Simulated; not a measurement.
# H6OSi2Zn: a spread of methods and bases, part 2 of 2

Gaussian basis; the settings change from run to run. Earlier steps stand in the parts before.

### Step 7. r2SCAN50/cc-pVTZ-DK

Options: D4 dispersion.

in.yaml

```yaml
crystal:
  periodic: [false, false, false]
  atoms:
    - {symbol: O, position_ang: [-1.794630, 1.312657, 0.338425]}
    - {symbol: Si, position_ang: [-0.353084, 1.306082, -0.478441]}
    - {symbol: Si, position_ang: [0.569406, -0.840008, -0.685951]}
    - {symbol: Zn, position_ang: [0.838412, -1.983601, 1.379695]}
    - {symbol: H, position_ang: [-1.777497, 1.093595, 1.270342]}
    - {symbol: H, position_ang: [-0.664341, 1.898750, -1.803760]}
    - {symbol: H, position_ang: [0.647293, 2.179113, 0.207363]}
    - {symbol: H, position_ang: [-0.280970, -1.639208, -1.618787]}
    - {symbol: H, position_ang: [1.897283, -0.668977, -1.352930]}
    - {symbol: H, position_ang: [1.001229, -2.709503, 2.747045]}
basis:
  gaussian: {orbitals: cc-pVTZ-DK}
hamiltonian: {xc: {name: r2SCAN50}, dispersion: d4}
```

Command:

```console
$ dft run in.yaml --threads 4 --pin off --events-out ev --progress --plain --max-ram 10444MiB
```

Output:

```text
Functional definition: r2SCAN50
  name "r2SCAN50"
  cite "Bursch, Neugebauer, Ehlert & Grimme, J. Chem. Phys. 156, 134105 (2022) doi:10.1063/5.0086040"
  cite "Furness, Kaplan, Ning, Perdew & Sun, J. Phys. Chem. Lett. 11, 8208 (2020) doi:10.1021/acs.jpclett.0c02405"
  cite "Furness, Kaplan, Ning, Perdew & Sun, J. Phys. Chem. Lett. 11, 9248 (2020) doi:10.1021/acs.jpclett.0c03077"
  parent r2scan
  parameter a = 0.5
  parameter k0 = 0.174
  parameter k1 = 0.065
  parameter a1 = 4.9479
  exchange = (1 - a)*r2scan_x(k0 = k0, k1 = k1, a1 = a1) + a*exact_x
  correlation = r2scan_c
1862 factors; their error is unknown
mean field evaluation 1: about -66795.4350 eV, gradient 4.6e1 eV
mean field evaluation 2: about -66794.3225 eV, gradient 5.8e1 eV
mean field evaluation 4: about -66798.8712 eV, gradient 2.8e0 eV
mean field evaluation 8: about -66799.4126 eV, gradient 1.7e-1 eV
mean field -66799.41263724 eV, -2454.8331361505 hartree, gradient 3.9e-5 eV, S^2 0.000000; 0 other end points of the search recorded, 0 dependent functions left out
reference -66799.41264728 eV, -2454.8331365196 hartree; 36, 36 occupied and 214, 214 virtual orbitals, 1862 factors
Total energy: -66799.48731474 eV, -2454.8358804980 hartree
Relativity: scalar
```

It took 6.5 s on 4 threads of Arm Neoverse V1, shared host; peak memory 0.65 GiB.

### Step 8. SVWN5/STO-3G

Options: coordinates scaled by 0.96, the search for lower states set to full.

in.yaml

```yaml
crystal:
  periodic: [false, false, false]
  atoms:
    - {symbol: O, position_ang: [-1.722845, 1.260151, 0.324888]}
    - {symbol: Si, position_ang: [-0.338960, 1.253839, -0.459304]}
    - {symbol: Si, position_ang: [0.546630, -0.806407, -0.658513]}
    - {symbol: Zn, position_ang: [0.804876, -1.904257, 1.324507]}
    - {symbol: H, position_ang: [-1.706397, 1.049851, 1.219528]}
    - {symbol: H, position_ang: [-0.637768, 1.822800, -1.731609]}
    - {symbol: H, position_ang: [0.621401, 2.091948, 0.199069]}
    - {symbol: H, position_ang: [-0.269732, -1.573640, -1.554035]}
    - {symbol: H, position_ang: [1.821391, -0.642218, -1.298813]}
    - {symbol: H, position_ang: [0.961179, -2.601123, 2.637163]}
basis:
  gaussian: {orbitals: STO-3G}
hamiltonian: {xc: {name: SVWN5}}
scf: {lower_state_search: full}
```

Same command.

Output:

```text
Functional definition: SVWN5
  name "SVWN5"
  cite "Dirac, Proc. Camb. Phil. Soc. 26, 376 (1930) doi:10.1017/S0305004100016108"
  cite "Slater, Phys. Rev. 81, 385 (1951) doi:10.1103/PhysRev.81.385"
  cite "Vosko, Wilk & Nusair, Can. J. Phys. 58, 1200 (1980) doi:10.1139/p80-159"
  exchange = slater_x
  correlation = vwn5_c
506 factors; integrals over basis functions are off by at most 2.7e-4 eV
mean field evaluation 1: about -64450.8521 eV, gradient 2.9e2 eV
mean field evaluation 2: about -64450.7965 eV, gradient 2.9e2 eV
mean field evaluation 4: about -64854.4702 eV, gradient 1.2e2 eV
mean field evaluation 8: about -65246.6073 eV, gradient 1.7e2 eV
mean field evaluation 16: about -65375.5501 eV, gradient 9.9e0 eV
mean field evaluation 32: about -65376.7254 eV, gradient 5.8e0 eV
mean field evaluation 64: about -65376.7285 eV, gradient 2.0e-2 eV
mean field evaluation 96: about -65318.3986 eV, gradient 1.3e2 eV
mean field evaluation 128: about -65376.7585 eV, gradient 2.8e0 eV
mean field evaluation 160: about -65376.9562 eV, gradient 3.8e-1 eV
mean field evaluation 192: about -65376.9720 eV, gradient 1.0e-1 eV
mean field evaluation 224: about -65376.7277 eV, gradient 3.1e-1 eV
mean field evaluation 256: about -65376.8468 eV, gradient 9.8e-1 eV
mean field evaluation 288: about -65359.0851 eV, gradient 3.2e1 eV
mean field evaluation 320: about -65376.7301 eV, gradient 5.2e-1 eV
mean field evaluation 352: about -65376.7282 eV, gradient 3.9e-1 eV
mean field evaluation 384: about -65376.7458 eV, gradient 5.6e-1 eV
mean field evaluation 416: about -64462.8036 eV, gradient 2.4e2 eV
mean field evaluation 448: about -65361.9481 eV, gradient 8.2e1 eV
mean field evaluation 480: about -65372.1690 eV, gradient 4.6e1 eV
mean field evaluation 512: about -65376.9058 eV, gradient 3.0e-1 eV
mean field evaluation 544: about -65376.7175 eV, gradient 7.1e-1 eV
mean field evaluation 576: about -65376.7281 eV, gradient 2.3e-1 eV
mean field evaluation 608: about -65376.7191 eV, gradient 5.2e-1 eV
mean field evaluation 640: about -65375.7483 eV, gradient 1.4e1 eV
mean field evaluation 672: about -65376.7134 eV, gradient 5.9e-1 eV
mean field evaluation 704: about -65376.8892 eV, gradient 6.7e-1 eV
mean field evaluation 736: about -65363.0012 eV, gradient 3.7e1 eV
mean field evaluation 768: about -65376.7284 eV, gradient 9.7e-2 eV
mean field -65376.73037558 eV, -2402.5505273633 hartree, gradient 3.5e-6 eV, S^2 0.000000; 23 other end points of the search recorded, 0 dependent functions left out
reference -65376.73039912 eV, -2402.5505282281 hartree; 36, 36 occupied and 11, 11 virtual orbitals, 506 factors
Total energy: -65376.73039912 eV, -2402.5505282281 hartree
```

It took 19 s on 4 threads of Arm Neoverse V1, shared host.

### Step 9. CAM-B3LYP/STO-3G

Set apart from the defaults: D3(BJ) dispersion, the search for lower states set to full.

in.yaml

```yaml
crystal:
  periodic: [false, false, false]
  atoms:
    - {symbol: O, position_ang: [-1.794630, 1.312657, 0.338425]}
    - {symbol: Si, position_ang: [-0.353084, 1.306082, -0.478441]}
    - {symbol: Si, position_ang: [0.569406, -0.840008, -0.685951]}
    - {symbol: Zn, position_ang: [0.838412, -1.983601, 1.379695]}
    - {symbol: H, position_ang: [-1.777497, 1.093595, 1.270342]}
    - {symbol: H, position_ang: [-0.664341, 1.898750, -1.803760]}
    - {symbol: H, position_ang: [0.647293, 2.179113, 0.207363]}
    - {symbol: H, position_ang: [-0.280970, -1.639208, -1.618787]}
    - {symbol: H, position_ang: [1.897283, -0.668977, -1.352930]}
    - {symbol: H, position_ang: [1.001229, -2.709503, 2.747045]}
basis:
  gaussian: {orbitals: STO-3G}
hamiltonian: {xc: {name: CAM-B3LYP}, dispersion: d3bj}
scf: {lower_state_search: full}
```

Same command.

Output:

```text
Functional definition: CAM-B3LYP
  name "CAM-B3LYP"
  cite "Yanai, Tew & Handy, Chem. Phys. Lett. 393, 51 (2004) doi:10.1016/j.cplett.2004.06.011"
  cite "Iikura, Tsuneda, Yanai & Hirao, J. Chem. Phys. 115, 3540 (2001) doi:10.1063/1.1383587"
  cite "Becke, Phys. Rev. A 38, 3098 (1988) doi:10.1103/PhysRevA.38.3098"
  cite "Lee, Yang & Parr, Phys. Rev. B 37, 785 (1988) doi:10.1103/PhysRevB.37.785"
  cite "Vosko, Wilk & Nusair, Can. J. Phys. 58, 1200 (1980) doi:10.1139/p80-159"
  parameter alpha = 0.19
  parameter beta = 0.46
  parameter omega = 0.33/bohr
  parameter ac = 0.81
  # Exact exchange under (alpha + beta erf(omega r))/r, Becke's under what is left of 1/r.
  exchange = (1 - alpha - beta)*b88_x + beta*b88_x_sr(omega) + alpha*exact_x + beta*exact_x_lr(omega)
  correlation = (1 - ac)*vwn5_c + ac*lyp_c
501 factors; integrals over basis functions are off by at most 2.8e-4 eV
215 factors; integrals over basis functions are off by at most 3.6e-6 eV
mean field evaluation 1: about -64586.9677 eV, gradient 3.1e2 eV
mean field evaluation 2: about -64586.9805 eV, gradient 3.1e2 eV
mean field evaluation 4: about -64644.8377 eV, gradient 2.2e2 eV
mean field evaluation 8: about -65518.8166 eV, gradient 6.2e1 eV
mean field evaluation 16: about -65538.0492 eV, gradient 1.6e1 eV
mean field evaluation 32: about -65539.3313 eV, gradient 4.1e-1 eV
mean field evaluation 64: about -65539.2528 eV, gradient 2.0e-2 eV
mean field evaluation 96: about -65539.3634 eV, gradient 2.8e0 eV
mean field evaluation 128: about -65539.4871 eV, gradient 5.3e-1 eV
mean field evaluation 160: about -65539.2333 eV, gradient 8.2e-1 eV
mean field evaluation 192: about -65539.4350 eV, gradient 4.0e0 eV
mean field evaluation 224: about -64613.4839 eV, gradient 2.7e2 eV
mean field evaluation 256: about -65482.3837 eV, gradient 9.3e1 eV
mean field evaluation 288: about -65539.2544 eV, gradient 9.4e-4 eV
mean field evaluation 320: about -65539.3289 eV, gradient 8.7e-1 eV
mean field evaluation 352: about -65539.2431 eV, gradient 1.8e0 eV
mean field evaluation 384: about -65539.2459 eV, gradient 1.1e-1 eV
mean field evaluation 416: about -65539.2522 eV, gradient 2.8e-1 eV
mean field evaluation 448: about -65539.1676 eV, gradient 1.4e0 eV
mean field evaluation 480: about -65539.2950 eV, gradient 9.2e-1 eV
mean field evaluation 512: about -65539.2494 eV, gradient 1.8e-2 eV
mean field evaluation 544: about -65537.1306 eV, gradient 1.0e1 eV
mean field evaluation 576: about -65539.2529 eV, gradient 1.9e-1 eV
mean field -65539.25442604 eV, -2408.5231760549 hartree, gradient 2.3e-6 eV, S^2 0.000000; 15 other end points of the search recorded, 0 dependent functions left out
reference -65539.25453142 eV, -2408.5231799274 hartree; 36, 36 occupied and 11, 11 virtual orbitals, 501 factors
Total energy: -65539.46509326 eV, -2408.5309179324 hartree
```

It took 56 s on 4 threads of Arm Neoverse V1, shared host.

### Step 10. All runs side by side

| level | charge | multiplicity | geometry | functions | energy (eV) | time |
| --- | --- | --- | --- | --- | --- | --- |
| rPW86-PBE/6-31G* | 0 | 1 | shaken | 101 | -66351.660 | 15 s |
| CAM-B3LYP/6-31G* | 0 | 1 | relaxed | 101 | -66312.630 | 2.3 s |
| B2PLYP/6-31G* | 0 | 1 | relaxed | 101 | -66291.657 | 3.3 s |
| RPA/6-31G* | 0 | 1 | relaxed | 101 | -66242.966 | 0.65 s |
| revPBE/ANO-RCC-VTZP | 0 | 1 | relaxed, point charge | 241 | -66801.158 | 6.5 s |
| r2SCAN50/cc-pVTZ-DK | 0 | 1 | relaxed | 250 | -66799.487 | 6.5 s |
| SVWN5/STO-3G | 0 | 1 | scaled | 47 | -65376.730 | 19 s |
| CAM-B3LYP/STO-3G | 0 | 1 | relaxed | 47 | -65539.465 | 56 s |

### Step 11. Summary of results

This closing draws on all 2 parts.

| quantity | value |
| --- | --- |
| runs | 8 |
| quickest | RPA/6-31G*, 0.65 s |
| slowest | CAM-B3LYP/STO-3G, 56 s |
| spread of total energies, same state and geometry | 1260.0 eV |

In words: Run time spans a factor of 86, from RPA/6-31G* to CAM-B3LYP/STO-3G. The jobs differ in tasks and options as well as level. The totals spread over 1260 eV; they can't be compared across methods or bases. Some of these runs are scalar-relativistic and others not, which shifts the totals of all-electron atoms past neon by eV; core potentials, where a basis has them, take the core out of the total altogether. At the PBE0-D4/def2-TZVP geometry and in the same state, runs without warnings or point charges leave forces up to 0.52 eV/Å (CAM-B3LYP/6-31G*), against 2.2 eV/Å where the atoms were moved.
